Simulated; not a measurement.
**CHGeO (sextet): one geometry, many settings**

What do other methods and options give for CHGeO (sextet) at this geometry, and how long do they take?

Method: the settings change from run to run; program: unnamed code, Gaussian basis.

22 further runs of the same task are left out: 11 that didn't finish, 11 set aside as unsound or not needed.

## (1) The geometry

The geometry is a PBE0/def2-TZVP stationary point (not a proven minimum) of the parent state, kept for this charge and spin. No spin-orbit coupling is included. The filled d shell of Ge may be among the frozen orbitals whatever the setting's name suggests; the logs give the count.

4 atoms, charge 0, spin multiplicity 6.

Atoms are counted from 1 here; the program's logs count them from 0.

Bond lengths: C1–Ge2 1.966 Å, Ge2–O3 1.786 Å, O3–H4 0.962 Å. Angles: C1–Ge2–O3 99.3°, Ge2–O3–H4 113.3°.

## (2) MRCISD+Q(11,8)/STO-3G

The input, in.yaml:

```yaml
crystal:
  periodic: [false, false, false]
  atoms:
    - {symbol: C, position_ang: [0.000000, -1.033092, 1.493061]}
    - {symbol: Ge, position_ang: [0.000000, 0.334803, 0.081537]}
    - {symbol: O, position_ang: [0.000000, -0.729085, -1.353363]}
    - {symbol: H, position_ang: [0.000000, -0.245076, -2.185226]}
basis:
  gaussian: {orbitals: STO-3G}
magnetization: {spin_polarized: false, initial_magnetization: 5}
correlation: {method: fic_mrcisd_q, electrons: all, active_space: {window: {electrons: 11, orbitals: 8}}}
scf: {lower_state_search: off}
```

Started as:

```console
> dft run in.yaml --threads 1 --pin off --events-out ev --progress --plain --max-ram 2393MiB
```

Log, shortened:

```text
Functional definition: HF
  name "HF"
  cite "Fock, Z. Phys. 61, 126 (1930) doi:10.1007/BF01340294"
  parent pbe
[...]
328 factors; integrals over basis functions are off by at most 4.2e-5 eV
[...]
mean field -58866.93460301 eV, -2163.3199452192 hartree, gradient 1.0e-6 eV, S^2 8.750000; 0 other end points of the search recorded, 0 dependent functions left out
reference -58866.93460301 eV, -2163.3199452192 hartree; 26, 21 occupied and 3, 8 virtual orbitals, 328 factors
state -58866.99019129 eV, -2163.3219880509 hartree
contracted CI cycle   1: correlation 0.00000000 eV, 0.0000000000 hartree, residual 1.02e1 eV
contracted CI cycle   2: correlation -2.03761402 eV, -0.0748809342 hartree, residual 2.54e0 eV
contracted CI cycle   3: correlation -2.17772190 eV, -0.0800298037 hartree, residual 7.67e-1 eV
contracted CI cycle   4: correlation -2.18745243 eV, -0.0803873941 hartree, residual 2.44e-1 eV
contracted CI cycle   5: correlation -2.18855819 eV, -0.0804280299 hartree, residual 8.91e-2 eV
contracted CI cycle   6: correlation -2.18870534 eV, -0.0804334376 hartree, residual 3.18e-2 eV
contracted CI cycle   7: correlation -2.18872546 eV, -0.0804341771 hartree, residual 1.28e-2 eV
contracted CI cycle   8: correlation -2.18872876 eV, -0.0804342985 hartree, residual 5.83e-3 eV
contracted CI cycle   9: correlation -2.18872952 eV, -0.0804343261 hartree, residual 3.15e-3 eV
state -58866.99019129 eV, -2163.3219880509 hartree; corrected -58869.30982360 eV, -2163.4072329659 hartree
Total energy: -58869.30982360 eV, -2163.4072329659 hartree
Checks for a lower state left out: stability, starts, cluster_reference, orbital_swaps, neighbouring_geometries, increment
```

It took 3.3 s on 1 thread of Arm Neoverse N1, shared host.

From the report: 31 determinants; active occupations 2.00, 2.00, 2.00, 1.00, 1.00, 1.00, 1.00, 1.00.

## (3) CASSCF(9,7)/STO-3G

Edit in.yaml of step 2 so:

```diff
@@ -10,3 +10,4 @@
 magnetization: {spin_polarized: false, initial_magnetization: 5}
-correlation: {method: fic_mrcisd_q, electrons: all, active_space: {window: {electrons: 11, orbitals: 8}}}
-scf: {lower_state_search: off}
+correlation: {active_space: {window: {electrons: 9, orbitals: 7}}}
+scf: {lower_state_search: full}
+output: {forces: true}
```

Launched as before.

Log, shortened:

```text
Functional definition: HF
  name "HF"
  cite "Fock, Z. Phys. 61, 126 (1930) doi:10.1007/BF01340294"
  parent pbe
[...]
328 factors; integrals over basis functions are off by at most 4.2e-5 eV
[...]
mean field -58866.93460301 eV, -2163.3199452192 hartree, gradient 1.0e-6 eV, S^2 8.750000; 8 other end points of the search recorded, 0 dependent functions left out
reference -58866.93460301 eV, -2163.3199452192 hartree; 26, 21 occupied and 3, 8 virtual orbitals, 328 factors
state -58866.98372810 eV, -2163.3217505330 hartree
[...]
Total energy: -58866.98372810 eV, -2163.3217505330 hartree
Atom 0 at     0.000000    -1.033092     1.493061 Å, force     0.000000     0.944526    -0.364132 eV/Å
Atom 1 at     0.000000     0.334803     0.081537 Å, force     0.000000    -1.836228    -0.338658 eV/Å
Atom 2 at     0.000000    -0.729085    -1.353363 Å, force    -0.000000    -0.234044     2.010923 eV/Å
Atom 3 at     0.000000    -0.245076    -2.185226 Å, force    -0.000000     1.125745    -1.308133 eV/Å
Dipole moment:     0.000000     0.517821    -0.114531 e Å
```

It took 4 s on 1 thread of Arm Neoverse N1, shared host.

From the report: 21 determinants; active occupations 2.00, 2.00, 1.00, 1.00, 1.00, 1.00, 1.00.

## (4) BCCD on UHF/STO-3G

Edit in.yaml of step 3 so:

```diff
@@ -9,5 +9,3 @@
   gaussian: {orbitals: STO-3G}
-magnetization: {spin_polarized: false, initial_magnetization: 5}
-correlation: {active_space: {window: {electrons: 9, orbitals: 7}}}
-scf: {lower_state_search: full}
-output: {forces: true}
+magnetization: {spin_polarized: true, initial_magnetization: 5}
+correlation: {method: bccd, electrons: outside_noble_gas}
```

The command is unchanged.

Log, shortened:

```text
Functional definition: HF
  name "HF"
  cite "Fock, Z. Phys. 61, 126 (1930) doi:10.1007/BF01340294"
  parent pbe
[...]
328 factors; integrals over basis functions are off by at most 4.2e-5 eV
[...]
mean field -58866.98629752 eV, -2163.3218449575 hartree, gradient 1.4e-6 eV, S^2 8.760140; 4 other end points of the search recorded, 0 dependent functions left out
determinant -58866.98629752 eV, -2163.3218449575 hartree, with singles and doubles -58869.20688431 eV, -2163.4034500169 hartree
determinant -58865.29116091 eV, -2163.2595498359 hartree, with singles and doubles -58866.99308908 eV, -2163.3220945427 hartree
16 core orbitals not correlated, not the lowest: weight in the atoms' cores, before any rotation towards them, 0.486 or more for the frozen orbitals, at most 0.462 for the correlated occupied ones
reference -58866.98629752 eV, -2163.3218449575 hartree; 10, 5 occupied and 3, 8 virtual orbitals, 328 factors
second order -1.60120315 eV of doubles, -0.00000000 eV of singles
cycle   1  -2.20509961 eV  change    1.5e-2 eV  update   1.4e-2
[...]
cycle   9  -2.19375565 eV  change   -1.5e-6 eV  update   7.4e-6
Total energy: -58869.18005317 eV, -2163.4024639906 hartree
```

Run time: 1.8 s. Hardware: 1 thread of Arm Neoverse N1, shared host.

From the report: ⟨S²⟩ of the determinant 8.760 (pure sextet: 8.75); correlation -2.1938 eV; largest double amplitude 0.05.

## (5) BCCD(T) on ROHF/cc-pVDZ

Edit in.yaml of step 4 so:

```diff
@@ -8,4 +8,7 @@
 basis:
-  gaussian: {orbitals: STO-3G}
-magnetization: {spin_polarized: true, initial_magnetization: 5}
-correlation: {method: bccd, electrons: outside_noble_gas}
+  gaussian: {orbitals: cc-pVDZ}
+magnetization: {spin_polarized: false, initial_magnetization: 5}
+hamiltonian: {pseudopotentials: {relativity: scalar}}
+correlation: {method: bccd_t, electrons: outside_noble_gas}
+accuracy: high
+scf: {lower_state_search: off}
```

Launched as before.

Log, shortened:

```text
Functional definition: HF
  name "HF"
  cite "Fock, Z. Phys. 61, 126 (1930) doi:10.1007/BF01340294"
  parent pbe
[...]
1266 factors; integrals over basis functions are off by at most 4.4e-9 eV
[...]
mean field -60017.49053432 eV, -2205.6020958199 hartree, gradient 1.3e-8 eV, S^2 8.750000; 0 other end points of the search recorded, 0 dependent functions left out
16 core orbitals not correlated: weight in the atoms' cores, before any rotation towards them, 0.993 or more for the frozen orbitals, at most 0.007 for the correlated occupied ones
reference -60017.49053432 eV, -2205.6020958199 hartree; 10, 5 occupied and 34, 39 virtual orbitals, 1266 factors
second order -8.08196415 eV of doubles, -0.07164054 eV of singles
cycle   1  -8.49400771 eV  change   -3.4e-1 eV  update   8.9e-2
[...]
cycle  25  -8.84079187 eV  change  -8.7e-10 eV  update   1.6e-9
perturbative correction -0.25893758 eV, -0.0095157806 hartree
Total energy: -60026.59026376 eV, -2205.9365047091 hartree
Relativity: scalar
Checks for a lower state left out: stability, starts, cluster_reference, orbital_swaps, neighbouring_geometries, increment
```

Run time: 12 s. Hardware: 1 thread of Arm Neoverse N1, shared host; peak memory 0.3 GiB.

From the report: correlation -9.0997 eV; largest double amplitude 0.04.

## (6) HF/cc-pVDZ

Edit in.yaml of step 5 so:

```diff
@@ -10,5 +10,3 @@
 magnetization: {spin_polarized: false, initial_magnetization: 5}
-hamiltonian: {pseudopotentials: {relativity: scalar}}
-correlation: {method: bccd_t, electrons: outside_noble_gas}
-accuracy: high
-scf: {lower_state_search: off}
+hamiltonian: {xc: hf}
+output: {orbitals: {seedname: orbitals}}
```

The command is unchanged.

Log:

```text
Functional definition: HF
  name "HF"
  cite "Fock, Z. Phys. 61, 126 (1930) doi:10.1007/BF01340294"
  parent pbe
  exchange = exact_x
  correlation = 0
634 factors; integrals over basis functions are off by at most 1.4e-3 eV
mean field evaluation 1: about -59547.0515 eV, gradient 2.6e1 eV
mean field evaluation 2: about -59547.1043 eV, gradient 2.6e1 eV
mean field evaluation 4: about -59549.7648 eV, gradient 5.6e0 eV
mean field evaluation 8: about -59550.1046 eV, gradient 1.1e0 eV
mean field evaluation 16: about -59542.2238 eV, gradient 3.1e1 eV
mean field -59550.11901177 eV, -2188.4265091623 hartree, gradient 5.2e-5 eV, S^2 8.750000; 0 other end points of the search recorded, 0 dependent functions left out
reference -59550.11901177 eV, -2188.4265091623 hartree; 26, 21 occupied and 34, 39 virtual orbitals, 634 factors
Total energy: -59550.11901177 eV, -2188.4265091623 hartree
```

It took 1.6 s on 1 thread of Arm Neoverse N1, shared host.

## (7) NEVPT2(5,6)/6-31G

Edit in.yaml of step 6 so:

```diff
@@ -8,5 +8,4 @@
 basis:
-  gaussian: {orbitals: cc-pVDZ}
+  gaussian: {orbitals: 6-31G, point_charges: [{charge: 1.00, position_ang: [2.507, -0.385, 0.175]}]}
 magnetization: {spin_polarized: false, initial_magnetization: 5}
-hamiltonian: {xc: hf}
-output: {orbitals: {seedname: orbitals}}
+correlation: {method: sc_nevpt2, electrons: valence, active_space: {window: {electrons: 5, orbitals: 6}}}
```

The command is unchanged.

Log, shortened:

```text
Functional definition: HF
  name "HF"
  cite "Fock, Z. Phys. 61, 126 (1930) doi:10.1007/BF01340294"
  parent pbe
[...]
487 factors; integrals over basis functions are off by at most 5.1e-4 eV
[...]
mean field -59541.53141486 eV, -2188.1109207965 hartree, gradient 2.9e-6 eV, S^2 8.750000; 2 other end points of the search recorded, 0 dependent functions left out
reference -59541.53141486 eV, -2188.1109207965 hartree; 26, 21 occupied and 23, 28 virtual orbitals, 487 factors
state -59541.53141486 eV, -2188.1109207964 hartree
state -59541.53141486 eV, -2188.1109207964 hartree; corrected -59550.86785661 eV, -2188.4540287023 hartree
WARN: 1 active orbitals are nearly empty or full. The corrections depend on them more than the energy does, and are more stable in an active space without them
Total energy: -59550.86785661 eV, -2188.4540287023 hartree
```

Run time: 4.8 s. Hardware: 1 thread of Arm Neoverse N1, shared host.

From the report: 6 determinants; active occupations 1.00, 1.00, 1.00, 1.00, 1.00, 0.00. The report marks this result as in doubt.

## (8) BCCD/6-31G

The input, in.yaml:

```yaml
crystal:
  periodic: [false, false, false]
  atoms:
    - {symbol: C, position_ang: [0.000000, -1.033092, 1.493061]}
    - {symbol: Ge, position_ang: [0.000000, 0.334803, 0.081537]}
    - {symbol: O, position_ang: [0.000000, -0.729085, -1.353363]}
    - {symbol: H, position_ang: [0.000000, -0.245076, -2.185226]}
basis:
  gaussian: {orbitals: 6-31G}
magnetization: {spin_polarized: false, initial_magnetization: 5}
hamiltonian: {xc: {name: PBE0}}
correlation: {method: bccd, electrons: valence}
scf: {lower_state_search: full}
```

Same command.

Log, shortened:

```text
Functional definition: PBE0
  name "PBE0"
  cite "Adamo & Barone, J. Chem. Phys. 110, 6158 (1999) doi:10.1063/1.478522"
  cite "Perdew, Burke & Ernzerhof, Phys. Rev. Lett. 77, 3865 (1996) doi:10.1103/PhysRevLett.77.3865"
  parent pbe
[...]
487 factors; integrals over basis functions are off by at most 5.1e-4 eV
[...]
mean field -59588.57957516 eV, -2189.8399087974 hartree, gradient 5.3e-6 eV, S^2 8.750000; 7 other end points of the search recorded, 0 dependent functions left out
[...]
11 core orbitals not correlated: weight in the atoms' cores, before any rotation towards them, 1.000 or more for the frozen orbitals, at most 0.000 for the correlated occupied ones
reference -59540.05549927 eV, -2188.0566818991 hartree; 15, 10 occupied and 23, 28 virtual orbitals, 487 factors
second order -9.78112799 eV of doubles, -0.44271731 eV of singles
cycle   1  -9.47235732 eV  change    7.4e-1 eV  update   1.0e-1
[...]
cycle  12  -9.88911212 eV  change    4.7e-8 eV  update   8.8e-6
Total energy: -59549.94461139 eV, -2188.4201000663 hartree
```

It took 21 s on 1 thread of Arm Neoverse N1, shared host.

From the report: correlation -9.8891 eV; largest double amplitude 0.05.

## (9) NEVPT2(5,8)/6-31G

Edit in.yaml of step 8 so:

```diff
@@ -10,4 +10,4 @@
 magnetization: {spin_polarized: false, initial_magnetization: 5}
-hamiltonian: {xc: {name: PBE0}}
-correlation: {method: bccd, electrons: valence}
-scf: {lower_state_search: full}
+correlation: {method: sc_nevpt2, electrons: valence, active_space: {window: {electrons: 5, orbitals: 8}, states: [{multiplicity: 6, weights: [1, 1, 1]}], root: 0}}
+accuracy: high
+output: {forces: true}
```

Launched as before.

Log, shortened:

```text
Functional definition: HF
  name "HF"
  cite "Fock, Z. Phys. 61, 126 (1930) doi:10.1007/BF01340294"
  parent pbe
[...]
929 factors; integrals over basis functions are off by at most 4.7e-9 eV
[...]
mean field -59540.64370897 eV, -2188.0782982068 hartree, gradient 1.2e-8 eV, S^2 8.750000; 4 other end points of the search recorded, 0 dependent functions left out
reference -59540.64370897 eV, -2188.0782982068 hartree; 26, 21 occupied and 23, 28 virtual orbitals, 929 factors
state -59540.61163304 eV, -2188.0771194383 hartree
state -59537.59469440 eV, -2187.9662489880 hartree
state -59535.54412299 eV, -2187.8908918788 hartree
state -59540.61163304 eV, -2188.0771194383 hartree; corrected -59550.02964600 eV, -2188.4232250305 hartree
state -59537.59469440 eV, -2187.9662489880 hartree; corrected -59547.20412242 eV, -2188.3193889543 hartree
state -59535.54412299 eV, -2187.8908918788 hartree; corrected -59545.35089076 eV, -2188.2512839469 hartree
[...]
Total energy: -59550.02964600 eV, -2188.4232250305 hartree
Atom 0 at     0.000000    -1.033092     1.493061 Å, force     0.000000    -0.086059     0.755480 eV/Å
Atom 1 at     0.000000     0.334803     0.081537 Å, force     0.000000     0.493586     1.176401 eV/Å
Atom 2 at     0.000000    -0.729085    -1.353363 Å, force    -0.000000    -0.472751    -0.665669 eV/Å
Atom 3 at     0.000000    -0.245076    -2.185226 Å, force     0.000000     0.065224    -1.266211 eV/Å
Dipole moment:     0.000000     0.655317    -0.232013 e Å
```

Run time: 23 s. Hardware: 1 thread of Arm Neoverse N1, shared host.

From the report: 26 determinants; active occupations (of the averaged states) 1.00, 1.00, 1.00, 0.99, 0.34, 0.34, 0.33, 0.00.

## (10) CISD/cc-pVDZ

The input, in.yaml:

```yaml
crystal:
  periodic: [false, false, false]
  atoms:
    - {symbol: C, position_ang: [0.000000, -1.033092, 1.493061]}
    - {symbol: Ge, position_ang: [0.000000, 0.334803, 0.081537]}
    - {symbol: O, position_ang: [0.000000, -0.729085, -1.353363]}
    - {symbol: H, position_ang: [0.000000, -0.245076, -2.185226]}
basis:
  gaussian: {orbitals: cc-pVDZ, fitting: {mean_field: def2-universal-jkfit}}
magnetization: {spin_polarized: false, initial_magnetization: 5}
correlation: {active_space: {ras: {orbitals: [5, 5, 34], electrons: 15, max_holes: 2, max_particles: 2}, fixed_orbitals: true}}
scf: {lower_state_search: off}
output: {forces: true}
```

The command is unchanged.

Log, shortened:

```text
Functional definition: HF
  name "HF"
  cite "Fock, Z. Phys. 61, 126 (1930) doi:10.1007/BF01340294"
  parent pbe
[...]
436 factors; integrals over basis functions are off by at most 1.9e-1 eV
[...]
mean field -59550.11562285 eV, -2188.4263846218 hartree, gradient 2.9e-6 eV, S^2 8.750000; 0 other end points of the search recorded, 0 dependent functions left out
reference -59550.11562285 eV, -2188.4263846218 hartree; 26, 21 occupied and 34, 39 virtual orbitals, 436 factors
state -59558.21892181 eV, -2188.7241753658 hartree
[...]
Total energy: -59558.21892181 eV, -2188.7241753658 hartree
Atom 0 at     0.000000    -1.033092     1.493061 Å, force     0.000000    -0.046422     0.525310 eV/Å
Atom 1 at     0.000000     0.334803     0.081537 Å, force    -0.000000     0.240488     0.378633 eV/Å
Atom 2 at     0.000000    -0.729085    -1.353363 Å, force    -0.000000    -0.194277    -0.841210 eV/Å
Atom 3 at     0.000000    -0.245076    -2.185226 Å, force     0.000000     0.000212    -0.062733 eV/Å
Dipole moment:    -0.000000     0.467124    -0.262584 e Å
Checks for a lower state left out: starts, cluster_reference, orbital_swaps, neighbouring_geometries, increment
```

Wall time 74 s (1 thread of Arm Neoverse N1, shared host).

From the report: 730,822 determinants.

## (11) All runs side by side

Where basis and cores are those of an earlier UCCSDT(Q)/cc-pVDZ run (-59559.2584 eV), and the state is the same kind, the miss against it is given. † marks a result that the program doubts.

```
                                        level         correlated  functions  energy (eV)  from UCCSDT(Q) (meV)   time
                        MRCISD+Q(11,8)/STO-3G                all         29  -58869.3098                        3.3 s
                           CASSCF(9,7)/STO-3G                            29  -58866.9837                          4 s
                           BCCD on UHF/STO-3G  outside noble gas         29  -58869.1801                        1.8 s
     BCCD(T) on ROHF/cc-pVDZ (relativity set)  outside noble gas         60  -60026.5903                         12 s
                                   HF/cc-pVDZ                            60  -59550.1190                9139.4  1.6 s
  NEVPT2(5,6)/6-31G (beside a point charge) †            valence         49  -59550.8679                        4.8 s
                BCCD/6-31G (on PBE0 orbitals)            valence         49  -59549.9446                         21 s
NEVPT2(5,8)/6-31G (lowest root of an average)            valence         49  -59550.0296                         23 s
                                 CISD/cc-pVDZ  outside noble gas         60  -59558.2189                1039.5   74 s
```

## (12) What came out

| quantity | value |
| --- | --- |
| runs | 9 |
| quickest | HF/cc-pVDZ, 1.6 s |
| slowest | CISD/cc-pVDZ, 74 s |

**Reading.** Total energies in different bases, with other cores or another treatment of relativity can't be set against each other. CISD/cc-pVDZ took 45 times as long as HF/cc-pVDZ; the jobs differ in more than the method. Hartree-Fock, CASSCF and CASCI lack dynamic correlation by design.
